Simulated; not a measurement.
# TiH₄S₄: a spread of methods and bases, part 2 of 2

Gaussian basis; the settings change from run to run. The steps go on from the part before.

### Step 7. wB97M-V/def2-TZVP

Contents of in.yaml:

```yaml
crystal:
  periodic: [false, false, false]
  atoms:
    - {symbol: S, position_ang: [0.237333, 1.442830, -1.514562]}
    - {symbol: Ti, position_ang: [0.151517, 0.055868, 0.287474]}
    - {symbol: S, position_ang: [2.285785, -0.411486, 0.891488]}
    - {symbol: S, position_ang: [-1.048905, -1.806249, -0.231619]}
    - {symbol: S, position_ang: [-0.828085, 1.013960, 2.093225]}
    - {symbol: H, position_ang: [-1.081986, 1.246678, -1.722385]}
    - {symbol: H, position_ang: [2.239469, -1.607602, 0.272082]}
    - {symbol: H, position_ang: [-0.397771, -1.891863, -1.411018]}
    - {symbol: H, position_ang: [-1.468856, 1.911465, 1.318317]}
basis:
  gaussian: {orbitals: def2-TZVP}
hamiltonian: {xc: {name: wB97M-V}}
output: {forces: true}
```

Run with:

```
dft run in.yaml --threads 2 --pin off --events-out ev --progress --plain --max-ram 22528MiB --backend cpu
```

The log of the run (excerpt; [...] marks lines left out):

```text
Functional definition: wB97M-V
  name "wB97M-V"
  cite "Mardirossian & Head-Gordon, J. Chem. Phys. 144, 214110 (2016) doi:10.1063/1.4952647"
  cite "Becke, J. Chem. Phys. 107, 8554 (1997) doi:10.1063/1.475007"
  cite "Vydrov & Van Voorhis, J. Chem. Phys. 133, 244103 (2010) doi:10.1063/1.3521275"
  # Of w^i u^j: cxij and so on, Table III.
[...]
  gx(w, u) = 1 - cx + cx01*u + cx10*w
  gss(w, u) = css00 + css04*u^4 + css10*w + css20*w^2 + css43*w^4*u^3
  gos(w, u) = cos00 + cos10*w + (cos20 + cos21*u)*w^2 + (cos60 + cos61*u)*w^6
[...]
      + integral(e_c_pw_mod_opposite_spin*gos(b97_w_opposite, b97_u_opposite)) + vv10(b, c)
1683 factors; their error is unknown
352 factors; integrals over basis functions are off by at most 9.5e-6 eV
[...]
Total energy: -66523.32933845 eV, -2444.6872620559 hartree
Atom 0 at     0.237333     1.442830    -1.514562 Å, force    -0.049934    -0.026825     0.011486 eV/Å
Atom 1 at     0.151517     0.055868     0.287474 Å, force     0.007747     0.003266     0.016344 eV/Å
Atom 2 at     2.285785    -0.411486     0.891488 Å, force    -0.051387    -0.032119    -0.028941 eV/Å
Atom 3 at    -1.048905    -1.806249    -0.231619 Å, force     0.036352     0.020946    -0.040192 eV/Å
Atom 4 at    -0.828085     1.013960     2.093225 Å, force     0.005080     0.012461    -0.065198 eV/Å
Atom 5 at    -1.081986     1.246678    -1.722385 Å, force     0.049247     0.006660     0.014753 eV/Å
Atom 6 at     2.239469    -1.607602     0.272082 Å, force    -0.005618     0.049806     0.020518 eV/Å
Atom 7 at    -0.397771    -1.891863    -1.411018 Å, force    -0.019344     0.005910     0.047957 eV/Å
Atom 8 at    -1.468856     1.911465     1.318317 Å, force     0.027857    -0.040105     0.023272 eV/Å
Dipole moment:    -0.125567    -0.054315    -0.258989 e Å
```

Run time: 25 s. Hardware: 2 threads of AMD EPYC 7R13, shared host; peak memory 1.1 GiB.

Largest force 0.067 eV/Å, dipole 1.41 D.

### Step 8. r2SCAN/cc-pVTZ-DK

This run has multiplicity 3, atoms shaken by 0.08 Å, high accuracy.

Contents of in.yaml:

```yaml
crystal:
  periodic: [false, false, false]
  atoms:
    - {symbol: S, position_ang: [0.287258, 1.456849, -1.602882]}
    - {symbol: Ti, position_ang: [0.073074, 0.238762, 0.198477]}
    - {symbol: S, position_ang: [2.420008, -0.436204, 0.865237]}
    - {symbol: S, position_ang: [-1.078921, -1.668789, -0.086359]}
    - {symbol: S, position_ang: [-0.885912, 0.998103, 2.296500]}
    - {symbol: H, position_ang: [-1.166557, 1.167818, -1.782568]}
    - {symbol: H, position_ang: [2.421108, -1.611466, 0.188220]}
    - {symbol: H, position_ang: [-0.385348, -1.871174, -1.422989]}
    - {symbol: H, position_ang: [-1.426769, 1.948569, 1.416992]}
basis:
  gaussian: {orbitals: cc-pVTZ-DK}
magnetization: {spin_polarized: true, initial_magnetization: 2}
hamiltonian: {xc: {name: r2SCAN}}
accuracy: high
```

Launched as before.

The log of the run (excerpt; [...] marks lines left out):

```text
Functional definition: r2SCAN
  name "r2SCAN"
  cite "Furness, Kaplan, Ning, Perdew & Sun, J. Phys. Chem. Lett. 11, 8208 (2020) doi:10.1021/acs.jpclett.0c02405"
  cite "Furness, Kaplan, Ning, Perdew & Sun, J. Phys. Chem. Lett. 11, 9248 (2020) doi:10.1021/acs.jpclett.0c03077"
  parent r2scan
[...]
4646 factors; integrals over basis functions are off by at most 3.8e-9 eV
[...]
mean field -66759.18960488 eV, -2453.3549669754 hartree, gradient 1.9e-8 eV, S^2 2.011331; 10 other end points of the search recorded, 0 dependent functions left out
reference -66759.18961089 eV, -2453.3549671963 hartree; 46, 44 occupied and 214, 216 virtual orbitals, 4646 factors
Total energy: -66759.18961089 eV, -2453.3549671963 hartree
Relativity: scalar
```

Run time: 5.3 min. Hardware: 2 threads of AMD EPYC 7R13, shared host; peak memory 2.8 GiB.

⟨S²⟩ 2.011.

### Step 9. r2SCANh/def2-TZVP

Contents of in.yaml:

```yaml
crystal:
  periodic: [false, false, false]
  atoms:
    - {symbol: S, position_ang: [0.237333, 1.442830, -1.514562]}
    - {symbol: Ti, position_ang: [0.151517, 0.055868, 0.287474]}
    - {symbol: S, position_ang: [2.285785, -0.411486, 0.891488]}
    - {symbol: S, position_ang: [-1.048905, -1.806249, -0.231619]}
    - {symbol: S, position_ang: [-0.828085, 1.013960, 2.093225]}
    - {symbol: H, position_ang: [-1.081986, 1.246678, -1.722385]}
    - {symbol: H, position_ang: [2.239469, -1.607602, 0.272082]}
    - {symbol: H, position_ang: [-0.397771, -1.891863, -1.411018]}
    - {symbol: H, position_ang: [-1.468856, 1.911465, 1.318317]}
basis:
  gaussian: {orbitals: def2-TZVP}
hamiltonian: {xc: {name: r2SCANh}}
output: {forces: true}
```

The command is unchanged.

The log of the run (excerpt; [...] marks lines left out):

```text
Functional definition: r2SCANh
  name "r2SCANh"
  cite "Bursch, Neugebauer, Ehlert & Grimme, J. Chem. Phys. 156, 134105 (2022) doi:10.1063/5.0086040"
  cite "Furness, Kaplan, Ning, Perdew & Sun, J. Phys. Chem. Lett. 11, 8208 (2020) doi:10.1021/acs.jpclett.0c02405"
  cite "Furness, Kaplan, Ning, Perdew & Sun, J. Phys. Chem. Lett. 11, 9248 (2020) doi:10.1021/acs.jpclett.0c03077"
  parent r2scan
[...]
1668 factors; their error is unknown
[...]
mean field -66523.83594474 eV, -2444.7058794936 hartree, gradient 2.2e-5 eV, S^2 0.000000; 0 other end points of the search recorded, 0 dependent functions left out
[...]
reference -66523.83595661 eV, -2444.7058799301 hartree; 45, 45 occupied and 172, 172 virtual orbitals, 1668 factors
Total energy: -66523.83595661 eV, -2444.7058799301 hartree
Atom 0 at     0.237333     1.442830    -1.514562 Å, force    -0.034950     0.055715    -0.086744 eV/Å
Atom 1 at     0.151517     0.055868     0.287474 Å, force    -0.006374    -0.002249    -0.014155 eV/Å
Atom 2 at     2.285785    -0.411486     0.891488 Å, force     0.096360    -0.067611     0.008207 eV/Å
Atom 3 at    -1.048905    -1.806249    -0.231619 Å, force    -0.034937    -0.085514    -0.058034 eV/Å
Atom 4 at    -0.828085     1.013960     2.093225 Å, force    -0.066582     0.079910     0.055844 eV/Å
Atom 5 at    -1.081986     1.246678    -1.722385 Å, force     0.041985     0.006465     0.009438 eV/Å
Atom 6 at     2.239469    -1.607602     0.272082 Å, force     0.006094     0.042100     0.017950 eV/Å
Atom 7 at    -0.397771    -1.891863    -1.411018 Å, force    -0.018518     0.003373     0.039215 eV/Å
Atom 8 at    -1.468856     1.911465     1.318317 Å, force     0.016923    -0.032188     0.028280 eV/Å
Dipole moment:    -0.132486    -0.057276    -0.273293 e Å
```

Run time: 15 s. Hardware: 2 threads of AMD EPYC 7R13, shared host; peak memory 0.91 GiB.

Largest force 0.118 eV/Å, dipole 1.48 D.

### Step 10. BLYP/aug-pcseg-2

Set apart from the defaults: atoms shaken by 0.15 Å, D3(BJ) dispersion.

Contents of in.yaml:

```yaml
crystal:
  periodic: [false, false, false]
  atoms:
    - {symbol: S, position_ang: [0.315770, 1.295334, -1.462098]}
    - {symbol: Ti, position_ang: [-0.054075, 0.154270, 0.295189]}
    - {symbol: S, position_ang: [2.201083, -0.426303, 0.971934]}
    - {symbol: S, position_ang: [-1.062220, -1.660774, -0.321700]}
    - {symbol: S, position_ang: [-0.976573, 1.328446, 2.014253]}
    - {symbol: H, position_ang: [-1.033627, 1.402004, -1.948804]}
    - {symbol: H, position_ang: [2.178577, -1.523091, 0.324959]}
    - {symbol: H, position_ang: [-0.452268, -1.880419, -1.337740]}
    - {symbol: H, position_ang: [-1.553600, 1.641604, 1.501889]}
basis:
  gaussian: {orbitals: aug-pcseg-2}
hamiltonian: {xc: {name: BLYP}, dispersion: d3bj}
output: {forces: true}
```

Run with:

```
dft run in.yaml --threads 2 --pin off --events-out ev --progress --plain --max-ram 22528MiB --backend cuda --devices 0, --max-vram 18GiB
```

The log of the run (excerpt; [...] marks lines left out):

```text
Functional definition: BLYP
  name "BLYP"
  cite "Becke, Phys. Rev. A 38, 3098 (1988) doi:10.1103/PhysRevA.38.3098"
  cite "Lee, Yang & Parr, Phys. Rev. B 37, 785 (1988) doi:10.1103/PhysRevB.37.785"
[...]
2041 factors; their error is unknown
[...]
mean field -66519.84354711 eV, -2444.5591615868 hartree, gradient 1.3e-5 eV, S^2 0.000000; 0 other end points of the search recorded, 0 dependent functions left out
[...]
reference -66519.84401687 eV, -2444.5591788504 hartree; 45, 45 occupied and 328, 328 virtual orbitals, 2041 factors
Total energy: -66520.73572852 eV, -2444.5919486491 hartree
Atom 0 at     0.315770     1.295334    -1.462098 Å, force    -0.796204     1.847939    -3.027603 eV/Å
Atom 1 at    -0.054075     0.154270     0.295189 Å, force     2.257962    -0.343437     2.812760 eV/Å
Atom 2 at     2.201083    -0.426303     0.971934 Å, force    -0.863579     2.357871     0.922247 eV/Å
Atom 3 at    -1.062220    -1.660774    -0.321700 Å, force    -4.063546    -1.094739     4.113300 eV/Å
Atom 4 at    -0.976573     1.328446     2.014253 Å, force    41.365687   -22.705029    37.289569 eV/Å
Atom 5 at    -1.033627     1.402004    -1.948804 Å, force     1.323972    -0.120226     0.590718 eV/Å
Atom 6 at     2.178577    -1.523091     0.324959 Å, force    -0.003265    -2.109329    -1.189937 eV/Å
Atom 7 at    -0.452268    -1.880419    -1.337740 Å, force     2.725046    -0.866526    -4.567809 eV/Å
Atom 8 at    -1.553600     1.641604     1.501889 Å, force   -41.946073    23.033475   -36.943244 eV/Å
Dipole moment:    -0.260755    -0.068947    -0.432124 e Å
```

It took 3.2 s on 1 × H100 (card shared with other runs) with 2 threads of AMD EPYC 7R13, shared host; peak host memory 0.94 GiB.

Largest force 60.455 eV/Å, dipole 2.45 D.

### Step 11. All runs side by side

```tsv
level	charge	multiplicity	geometry	functions	energy (eV)	time
B2PLYP/def2-TZVP	0	1	relaxed	217	-66509.135	48 s
B97/STO-3G	0	1	relaxed	58	-65803.013	2 s
B97/def2-SVP	0	1	relaxed	123	-66501.477	9.1 s
B97/def2-TZVP	0	1	shaken	217	-66519.620	27 s
BHLYP/aug-cc-pVTZ	0	1	shaken	385	-66527.080	4.9 s
wB97M-V/def2-TZVP	0	1	relaxed	217	-66523.329	25 s
r2SCAN/cc-pVTZ-DK	0	3	shaken	260	-66759.190	5.3 min
r2SCANh/def2-TZVP	0	1	relaxed	217	-66523.836	15 s
BLYP/aug-pcseg-2	0	1	shaken	373	-66520.736	3.2 s
```

### Step 12. What came out

This closing draws on all 2 parts.

```
                                         quantity                       value
                                             runs                           9
                                         quickest             B97/STO-3G, 2 s
                                          slowest  r2SCAN/cc-pVTZ-DK, 5.3 min
spread of total energies, same state and geometry                    720.8 eV
                  dipole, same state and geometry              1.39 to 1.78 D
```

**Reading.** Run time spans a factor of 161, from B97/STO-3G to r2SCAN/cc-pVTZ-DK. The jobs differ in tasks and options as well as level. Total energies at one charge and spin differ by 721 eV between levels, so only differences within one level mean anything. At the PBE0-D4/def2-TZVP geometry and in the same state, runs without warnings or point charges leave forces up to 1.17 eV/Å (B97/STO-3G), against 60.5 eV/Å where the atoms were moved. At that geometry and state the dipole changes by 28 % between the lowest and highest value.
